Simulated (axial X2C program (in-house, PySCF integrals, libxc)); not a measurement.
# All-electron X2C curves of IRb

Aim: find the lowest determinant of IRb, scan the bond at several levels and fit the constants, once spin-free and once with spin–orbit coupling.

Program: an in-house X2C program for linear molecules on PySCF integrals. Level of theory: all-electron X2C, I dyall-v2z, Rb dyall-v2z. These are calculated values, not measurements.

**The experiment to reproduce.**

Huber and Herzberg, Constants of Diatomic Molecules, 1979 reports, for the gas: bond length Re 3.17688 Å; harmonic wavenumber ωe 138.51 cm⁻¹.

The results are compared with them further down.

## Step 1: Input

Input file task.json:

```json
{"zs": [53, 37], "q": 0, "bas": ["dyall-v2z", "dyall-v2z"], "levels": ["PBE0", "HF", "BLYP", "LDA"], "cc": false, "r0": 3.43, "npts": 10, "nst": 2, "ntry": 6}
```

Keys: zs atomic numbers; q charge; bas basis sets; levels methods (HF also brings MP2); cc coupled cluster on or off; r0 starting distance in Å; npts points asked for on the curve; nst determinants followed; ntry starts of the search.

The run is started by

```bash
python so2c.py task.json out
```

Spin-free means the one-electron spin-free X2C Hamiltonian; two-component (2c) means X2C with spin–orbit coupling and atomic mean-field two-electron Coulomb and Gaunt terms. Basis: I dyall-v2z contracted to [9s9p7d], Rb dyall-v2z contracted to [10s11p6d]; Gaussian nuclei, density fitting. Masses: I 126.904 u, Rb 84.912 u.

Notation: σ, π±, δ± give the projection m of an orbital's angular momentum (0, ±1, ±2), α and β its spin, Λ and M_S the sums; ω is the projection of a spinor's total angular momentum and Ω the sum. Logs are in hartree.

The results follow Hamiltonian by Hamiltonian and level by level.

## Step 2: State search with PBE0

PBE0 moves the distance from 3.430 Å to 3.190 Å and compares determinants there.

Spin-free determinants:

```
ΔE (eV)           state                              open shells
   0.00  M_S = 0, Λ = 0                             closed shell
   3.74  M_S = 1, Λ = 1  beyond closed shells: σα, π+α, π+β, π-α
   3.76  M_S = 0, Λ = 1  beyond closed shells: σβ, π+α, π+β, π-α
   3.91  M_S = 1, Λ = 0             beyond closed shells: 2 × σα
   4.98  M_S = 1, Λ = 2  beyond closed shells: 2 × π+α, π+β, π-α
   4.98  M_S = 1, Λ = 0  beyond closed shells: π+α, π+β, 2 × π-α
   5.00  M_S = 0, Λ = 2  beyond closed shells: π+α, 2 × π+β, π-α
```

Two-component determinants:

```csv
ΔE (eV),state,open shells
0.00,Ω = 0,closed shell
3.43,Ω = 2,"excess of +ω over −ω: ω = 1/2, ω = 3/2"
3.45,Ω = 1,"excess of +ω over −ω: ω = -1/2, ω = 3/2"
3.59,Ω = 1,excess of +ω over −ω: 2 × ω = 1/2
4.69,Ω = 3,excess of +ω over −ω: 2 × ω = 3/2
4.90,Ω = 1,"excess of +ω over −ω: ω = -1/2, ω = 3/2"
4.90,Ω = 2,"excess of +ω over −ω: ω = 1/2, ω = 3/2"
```

## Step 3: PBE0, spin-free

State followed: M_S = 0, Λ = 0 (closed shell). The scan is laid around 3.190 Å, a first estimate of the minimum, and this SCF restarts from the orbitals of the search.

The SCF at the reference distance of 3.190 Å:

```text
spin-free X2C-1e  PBE0
basis functions 144  fitting functions 826  grid points 5808
iter        total energy     max residual
   1     -10096.144222721     5.84e-05
   2     -10096.144222730     3.88e-05
   3     -10096.144222737     3.44e-06
converged
one-electron -14542.86211015  Coulomb 4405.77907885  exact exchange -70.04243821  xc functional -214.32173461  nuclear repulsion 325.30298138
```

Along the bond, energies from the lowest point:

| R (Å) | E (eV) | μ (D) | HOMO (eV) | LUMO (eV) | iterations |
| --- | --- | --- | --- | --- | --- |
| 2.775 | 0.4508 | 9.44 | -5.69 | -1.23 | 8 |
| 2.903 | 0.1794 | 10.04 | -5.53 | -1.31 | 7 |
| 2.999 | 0.0672 | 10.50 | -5.42 | -1.38 | 7 |
| 3.094 | 0.0124 | 10.95 | -5.31 | -1.44 | 7 |
| 3.190 | 0.0000 | 11.41 | -5.21 | -1.51 | 3 |
| 3.302 | 0.0254 | 11.94 | -5.10 | -1.58 | 7 |
| 3.413 | 0.0804 | 12.48 | -5.00 | -1.66 | 7 |
| 3.557 | 0.1806 | 13.16 | -4.87 | -1.75 | 7 |
| 3.732 | 0.3286 | 14.00 | -4.72 | -1.86 | 7 |
| 3.987 | 0.5642 | 15.20 | -4.53 | -2.02 | 7 |

Dipoles are positive if Rb is the positive end.

Outer orbitals at the reference distance:

```tsv
symmetry	occupied	ε (eV)	atomic character
σα	yes	-35.29	100% Rb s
π-α	yes	-18.24	100% Rb p
π+α	yes	-18.24	100% Rb p
σα	yes	-18.22	96% Rb p, 4% I s
σα	yes	-15.89	89% I s, 8% Rb p, 2% Rb s
σα	yes	-5.56	89% I p, 6% Rb s, 3% Rb p
π-α	yes	-5.21	97% I p, 3% Rb p
π+α	yes	-5.21	97% I p, 3% Rb p
σα	no	-1.51	79% Rb s, 18% Rb p, 2% I p
π+α	no	-0.06	98% Rb p, 2% I p
π-α	no	-0.06	98% Rb p, 2% I p
σα	no	0.28	75% Rb p, 20% Rb s, 3% I s
```

PBE0 fields in the half plane through the axis: z from -2.4 to 5.4 Å across, distance from the axis 0.15 to 2.25 Å upwards; I lies at z = 0 and Rb at z = 3.190 Å; the ELF is damped to zero where the density is low.

log10 density (e/bohr³). Ten even steps from ' ' (-4.78 ) to '@' (1.84 ):
```
  ....::::::----------::::::::................        
....::::------------------::::::::::::::::::......    
..::::------============--------------------::::....  
::::----======++++++======--------==========----::..  
::::--======++++++++++++==========++++++++====--::::..
::----====++++******++++++======++++******++====--::..
::----==++++**######**++++====++++**####****++==--::..
::--====++++**%%@@%%**++++====++****%%@@##**++==----::
```

ELF. Ten even steps from '0' (0.00 ) to '9' (0.84 ):
```
000023445443210000000000000
001245677765420000000000000
002467889887630001222100000
024678999999740014676531000
135789987899840148999863100
146899533358951289999985300
246896378726951497224997410
247994479744851592963898520
```

Re = 3.174 Å, ωe = 138.7 cm⁻¹, ωexe = 0.302 cm⁻¹, Be = 0.03288 cm⁻¹, De = 3.40 eV, μ = 11.34 D.

## Step 4: HF, spin-free

The SCF at the reference distance of 3.190 Å:

```text
spin-free X2C-1e  HF
basis functions 144  fitting functions 826  grid points 5808
iter        total energy     max residual
   1     -10091.949802756     4.60e-01
   2     -10091.977190789     6.61e-03
   3     -10091.977626540     6.19e-03
   4     -10091.977671761     1.32e-03
   5     -10091.977676081     1.53e-04
   6     -10091.977676431     8.31e-05
   7     -10091.977676457     1.07e-05
   8     -10091.977676459     2.62e-06
converged
one-electron -14541.85473617  Coulomb 4404.84023184  exact exchange -280.26615351  xc functional 0.00000000  nuclear repulsion 325.30298138
```

Re = 3.278 Å, ωe = 130.9 cm⁻¹, ωexe = 0.295 cm⁻¹, Be = 0.03085 cm⁻¹, De = 2.60 eV, μ = 12.60 D.

## Step 5: BLYP, spin-free

Output at 3.190 Å:

```text
spin-free X2C-1e  BLYP
basis functions 144  fitting functions 826  grid points 5808
iter        total energy     max residual
   1     -10097.116984230     1.78e-01
   2     -10097.124711305     3.58e-03
   3     -10097.124926798     4.64e-03
   4     -10097.124962111     7.59e-04
   5     -10097.124964552     5.86e-04
   6     -10097.124966003     6.05e-05
   7     -10097.124966015     5.46e-05
   8     -10097.124966029     4.50e-06
   9     -10097.124966029     3.47e-06
converged
one-electron -14542.21116496  Coulomb 4405.09148905  exact exchange 0.00000000  xc functional -285.30827151  nuclear repulsion 325.30298138
```

Re = 3.215 Å, ωe = 131.6 cm⁻¹, ωexe = 0.289 cm⁻¹, Be = 0.03206 cm⁻¹, De = 3.10 eV, μ = 10.66 D.

## Step 6: LDA, spin-free

The SCF at the reference distance of 3.190 Å:

```text
spin-free X2C-1e  LDA
basis functions 144  fitting functions 826  grid points 5808
iter        total energy     max residual
   1     -10086.282652962     1.37e+00
   2     -10086.301040802     1.83e-02
   3     -10086.301100119     3.87e-02
   4     -10086.301359991     9.51e-04
   5     -10086.301365986     1.12e-03
   6     -10086.301366811     1.18e-04
   7     -10086.301366888     9.96e-05
   8     -10086.301366896     9.88e-06
converged
one-electron -14541.70439679  Coulomb 4404.47399617  exact exchange 0.00000000  xc functional -274.37394766  nuclear repulsion 325.30298138
```

Re = 3.103 Å, ωe = 147.2 cm⁻¹, ωexe = 0.349 cm⁻¹, Be = 0.03441 cm⁻¹, De = 3.60 eV, μ = 10.41 D.

## Step 7: Correlated methods, spin-free

Correlated methods: 16 electrons correlated (frozen shells, counted by type: I 4 s, 3 p, 2 d; Rb 3 s, 2 p, 1 d), 138 virtual spinors in MP2.

MP2: Re = 3.217 Å, ωe = 138.4 cm⁻¹, Be = 0.03203 cm⁻¹, De = 3.07 eV.

## Step 8: The spin-free curves together

Energy (eV) of the followed determinant, spin-free, from each level's lowest point:

| R (Å) | PBE0 | HF | MP2 | BLYP | LDA |
| --- | --- | --- | --- | --- | --- |
| 2.775 | 0.451 | 0.701 | 0.566 | 0.516 | 0.319 |
| 2.903 | 0.179 | 0.336 | 0.246 | 0.223 | 0.102 |
| 2.999 | 0.067 | 0.167 | 0.106 | 0.095 | 0.025 |
| 3.094 | 0.012 | 0.064 | 0.029 | 0.026 | 0.000 |
| 3.190 | 0.000 | 0.013 | 0.000 | 0.000 | 0.013 |
| 3.302 | 0.025 | 0.000 | 0.011 | 0.010 | 0.064 |
| 3.413 | 0.080 | 0.025 | 0.056 | 0.051 | 0.141 |
| 3.557 | 0.181 | 0.095 | 0.148 | 0.135 | 0.263 |
| 3.732 | 0.329 | 0.216 | 0.292 | 0.263 | 0.432 |
| 3.987 | 0.564 | 0.426 | 0.529 | 0.472 | 0.687 |

## Step 9: PBE0, 2c

State followed: Ω = 0 (closed shell). The scan is laid around 3.190 Å, a first estimate of the minimum, and this SCF restarts from the orbitals of the search.

Output at 3.190 Å:

```text
two-component X2C + atomic mean field  PBE0
basis functions 144  fitting functions 826  grid points 5808
iter        total energy     max residual
   1     -10092.081737395     1.18e-05
   2     -10092.081737395     1.87e-06
converged
one-electron -14531.15585431  Coulomb 4403.52427455  exact exchange -70.00400399  xc functional -214.21084058  nuclear repulsion 325.30298138  atomic mean-field constant -5.53829444
```

Along the bond, energies from the lowest point:

| R (Å) | E (eV) | μ (D) | HOMO (eV) | LUMO (eV) | iterations |
| --- | --- | --- | --- | --- | --- |
| 2.775 | 0.4550 | 9.39 | -5.40 | -1.23 | 8 |
| 2.903 | 0.1823 | 10.00 | -5.25 | -1.31 | 7 |
| 2.999 | 0.0690 | 10.45 | -5.13 | -1.38 | 7 |
| 3.094 | 0.0133 | 10.90 | -5.03 | -1.44 | 7 |
| 3.190 | 0.0000 | 11.34 | -4.93 | -1.51 | 2 |
| 3.302 | 0.0243 | 11.87 | -4.82 | -1.58 | 7 |
| 3.413 | 0.0782 | 12.39 | -4.72 | -1.66 | 7 |
| 3.557 | 0.1771 | 13.06 | -4.59 | -1.75 | 7 |
| 3.732 | 0.3235 | 13.87 | -4.45 | -1.86 | 7 |
| 3.987 | 0.5566 | 15.03 | -4.27 | -2.02 | 8 |

Dipoles are positive if Rb is the positive end.

Outer spinors at the reference distance:

| ω | occupied | ε (eV) | atomic character | λ mixture |
| --- | --- | --- | --- | --- |
| 1/2 | yes | -35.29 | 100% Rb s | 100% σ |
| 1/2 | yes | -18.80 | 99% Rb p | 68% π, 32% σ |
| 1/2 | yes | -17.94 | 96% Rb p, 3% I s | 68% σ, 32% π |
| 3/2 | yes | -17.93 | 100% Rb p | 100% π |
| 1/2 | yes | -15.91 | 89% I s, 9% Rb p, 2% Rb s | 100% σ |
| 1/2 | yes | -5.99 | 94% I p, 2% Rb s, 2% Rb p | 52% σ, 48% π |
| 1/2 | yes | -5.14 | 92% I p, 3% Rb s, 3% Rb p | 52% π, 48% σ |
| 3/2 | yes | -4.93 | 96% I p, 3% Rb p | 100% π |
| 1/2 | no | -1.51 | 79% Rb s, 18% Rb p, 2% I p | 100% σ |
| 1/2 | no | -0.08 | 98% Rb p | 100% π |
| 3/2 | no | -0.05 | 97% Rb p, 2% I p | 100% π |
| 1/2 | no | 0.27 | 75% Rb p, 19% Rb s, 3% I s | 100% σ |

PBE0 fields in the half plane through the axis: z from -2.4 to 5.4 Å across, distance from the axis 0.15 to 2.25 Å upwards; I lies at z = 0 and Rb at z = 3.190 Å; the ELF is damped to zero where the density is low.

log10 density (e/bohr³). Ten even steps from '0' (-4.75 ) to '9' (1.84 ):
```
011222333332222111111110000
112233333333322222222211100
122333444444333333333322110
223344445544433334444432210
223444555555444445555443221
233445566655444455666544321
233455677765544556776654321
234455689865544566897654322
```

ELF. Ten even steps from '0' (0.00 ) to '9' (0.84 ):
```
000023445443210000000000000
001245677765420000000000000
012467888887630001222100000
024678999999740014676531000
135789987899840148999863100
146899533358951289999985300
246896378726951497224997410
247994479744851592963898520
```

Re = 3.177 Å, ωe = 138.1 cm⁻¹, ωexe = 0.302 cm⁻¹, Be = 0.03283 cm⁻¹, De = 3.09 eV, μ = 11.28 D.

## Step 10: HF, 2c

Output at 3.190 Å:

```text
two-component X2C + atomic mean field  HF
basis functions 144  fitting functions 826  grid points 5808
iter        total energy     max residual
   1     -10087.882908801     4.59e-01
   2     -10087.910330554     6.67e-03
   3     -10087.910777916     6.29e-03
   4     -10087.910825561     1.36e-03
   5     -10087.910830444     1.81e-04
   6     -10087.910830897     9.65e-05
   7     -10087.910830933     1.44e-05
   8     -10087.910830935     3.46e-06
   9     -10087.910830935     1.99e-06
converged
one-electron -14530.15809261  Coulomb 4402.59529993  exact exchange -280.11272520  xc functional 0.00000000  nuclear repulsion 325.30298138  atomic mean-field constant -5.53829444
```

Re = 3.280 Å, ωe = 130.6 cm⁻¹, ωexe = 0.294 cm⁻¹, Be = 0.03081 cm⁻¹, De = 2.29 eV, μ = 12.56 D.

## Step 11: BLYP, 2c

The SCF at the reference distance of 3.190 Å:

```text
two-component X2C + atomic mean field  BLYP
basis functions 144  fitting functions 826  grid points 5808
iter        total energy     max residual
   1     -10093.056273492     1.85e-01
   2     -10093.064034571     3.90e-03
   3     -10093.064262343     5.06e-03
   4     -10093.064308934     8.01e-04
   5     -10093.064312633     7.13e-04
   6     -10093.064314642     8.22e-05
   7     -10093.064314667     6.78e-05
   8     -10093.064314690     5.37e-06
   9     -10093.064314690     4.41e-06
converged
one-electron -14530.48015995  Coulomb 4402.81144986  exact exchange 0.00000000  xc functional -285.16029154  nuclear repulsion 325.30298138  atomic mean-field constant -5.53829444
```

Re = 3.220 Å, ωe = 130.3 cm⁻¹, ωexe = 0.295 cm⁻¹, Be = 0.03196 cm⁻¹, De = 2.80 eV, μ = 10.55 D.

## Step 12: LDA, 2c

Output at 3.190 Å:

```text
two-component X2C + atomic mean field  LDA
basis functions 144  fitting functions 826  grid points 5808
iter        total energy     max residual
   1     -10082.228529659     1.37e+00
   2     -10082.246931143     1.83e-02
   3     -10082.246993155     3.94e-02
   4     -10082.247258997     1.01e-03
   5     -10082.247265357     1.09e-03
   6     -10082.247266317     1.22e-04
   7     -10082.247266400     1.09e-04
   8     -10082.247266411     7.36e-06
   9     -10082.247266411     3.28e-06
converged
one-electron -14529.98424662  Coulomb 4402.20496833  exact exchange 0.00000000  xc functional -274.23267506  nuclear repulsion 325.30298138  atomic mean-field constant -5.53829444
```

Re = 3.107 Å, ωe = 146.3 cm⁻¹, ωexe = 0.351 cm⁻¹, Be = 0.03433 cm⁻¹, De = 3.29 eV, μ = 10.34 D.

## Step 13: Correlated methods, 2c

Correlated methods: 16 electrons correlated (frozen shells, counted by type: I 4 s, 3 p, 2 d; Rb 3 s, 2 p, 1 d), 138 virtual spinors in MP2.

MP2: Re = 3.219 Å, ωe = 138.0 cm⁻¹, Be = 0.03198 cm⁻¹, De = 2.77 eV.

## Step 14: The 2c curves together

Energy (eV) of the followed determinant, 2c, from each level's lowest point:

| R (Å) | PBE0 | HF | MP2 | BLYP | LDA |
| --- | --- | --- | --- | --- | --- |
| 2.775 | 0.455 | 0.705 | 0.570 | 0.522 | 0.323 |
| 2.903 | 0.182 | 0.339 | 0.248 | 0.227 | 0.105 |
| 2.999 | 0.069 | 0.169 | 0.108 | 0.098 | 0.026 |
| 3.094 | 0.013 | 0.066 | 0.030 | 0.028 | 0.000 |
| 3.190 | 0.000 | 0.013 | 0.000 | 0.000 | 0.012 |
| 3.302 | 0.024 | 0.000 | 0.010 | 0.009 | 0.061 |
| 3.413 | 0.078 | 0.024 | 0.054 | 0.047 | 0.136 |
| 3.557 | 0.177 | 0.093 | 0.145 | 0.128 | 0.256 |
| 3.732 | 0.323 | 0.213 | 0.289 | 0.252 | 0.422 |
| 3.987 | 0.557 | 0.422 | 0.525 | 0.455 | 0.672 |

Time for the job: 75 s (1 thread of Arm Neoverse N1, shared host); peak memory 0.34 GiB.

## Step 15: What came out

Lowest determinant that the search found at its distance, spin-free: M_S = 0, Λ = 0 (closed shell).

Lowest determinant that the search found at its distance, 2c: Ω = 0 (closed shell).

```json
{"Hamiltonian": "spin-free", "level": "PBE0", "Re (Å)": "3.174", "ωe (cm⁻¹)": "138.7", "De (eV)": "3.40", "μ (D)": "11.34"}
{"Hamiltonian": "spin-free", "level": "HF", "Re (Å)": "3.278", "ωe (cm⁻¹)": "130.9", "De (eV)": "2.60", "μ (D)": "12.60"}
{"Hamiltonian": "spin-free", "level": "MP2", "Re (Å)": "3.217", "ωe (cm⁻¹)": "138.4", "De (eV)": "3.07", "μ (D)": "n/a"}
{"Hamiltonian": "spin-free", "level": "BLYP", "Re (Å)": "3.215", "ωe (cm⁻¹)": "131.6", "De (eV)": "3.10", "μ (D)": "10.66"}
{"Hamiltonian": "spin-free", "level": "LDA", "Re (Å)": "3.103", "ωe (cm⁻¹)": "147.2", "De (eV)": "3.60", "μ (D)": "10.41"}
{"Hamiltonian": "2c", "level": "PBE0", "Re (Å)": "3.177", "ωe (cm⁻¹)": "138.1", "De (eV)": "3.09", "μ (D)": "11.28"}
{"Hamiltonian": "2c", "level": "HF", "Re (Å)": "3.280", "ωe (cm⁻¹)": "130.6", "De (eV)": "2.29", "μ (D)": "12.56"}
{"Hamiltonian": "2c", "level": "MP2", "Re (Å)": "3.219", "ωe (cm⁻¹)": "138.0", "De (eV)": "2.77", "μ (D)": "n/a"}
{"Hamiltonian": "2c", "level": "BLYP", "Re (Å)": "3.220", "ωe (cm⁻¹)": "130.3", "De (eV)": "2.80", "μ (D)": "10.55"}
{"Hamiltonian": "2c", "level": "LDA", "Re (Å)": "3.107", "ωe (cm⁻¹)": "146.3", "De (eV)": "3.29", "μ (D)": "10.34"}
```

Dipoles are positive if Rb is the positive end.

Measured (Huber and Herzberg, Constants of Diatomic Molecules, 1979): Re = 3.176879 Å, ωe = 138.51 cm⁻¹.

Differences from the measured constants (2c results):

| level | Re (mÅ) | ωe (%) |
| --- | --- | --- |
| PBE0 | 0 | -0.3 |
| HF | +103 | -5.7 |
| MP2 | +42 | -0.4 |
| BLYP | +43 | -5.9 |
| LDA | -70 | +5.6 |

Time per point (s) on 1 thread of Arm Neoverse N1, shared host (2c runs); the times are rough: PBE0 0.53, HF 0.36, MP2 0.49, BLYP 0.38, LDA 0.29.

In words: Against the measured constants, the bond length is nearest at PBE0 (0 mÅ) and farthest at HF (+103 mÅ); the wavenumber is nearest at PBE0 (-0.3 %) and farthest at BLYP (-5.9 %). At MP2, going from spin-free to two-component changes Re by +2 mÅ, ωe by -0.3 %; the spin-free picture holds up (part of it comes from the scalar share of the two-electron terms). It costs about 1.6 times the time. De moves by -0.30 eV; both De rest on single-determinant atoms, which can miss part of an open shell's spin–orbit lowering.

De refers to I + Rb, each in the lowest determinant found, which need not be this curve's own limit. Each curve is one determinant whose occupation by symmetry is held fixed; it was picked as the lowest of a PBE0 search that is not exhaustive. The closed shell is kept restricted; where the fragments are open shells, the energy then runs too high at long range. De is counted from the lowest determinant-based energies of the atoms at the same level, without counterpoise correction.
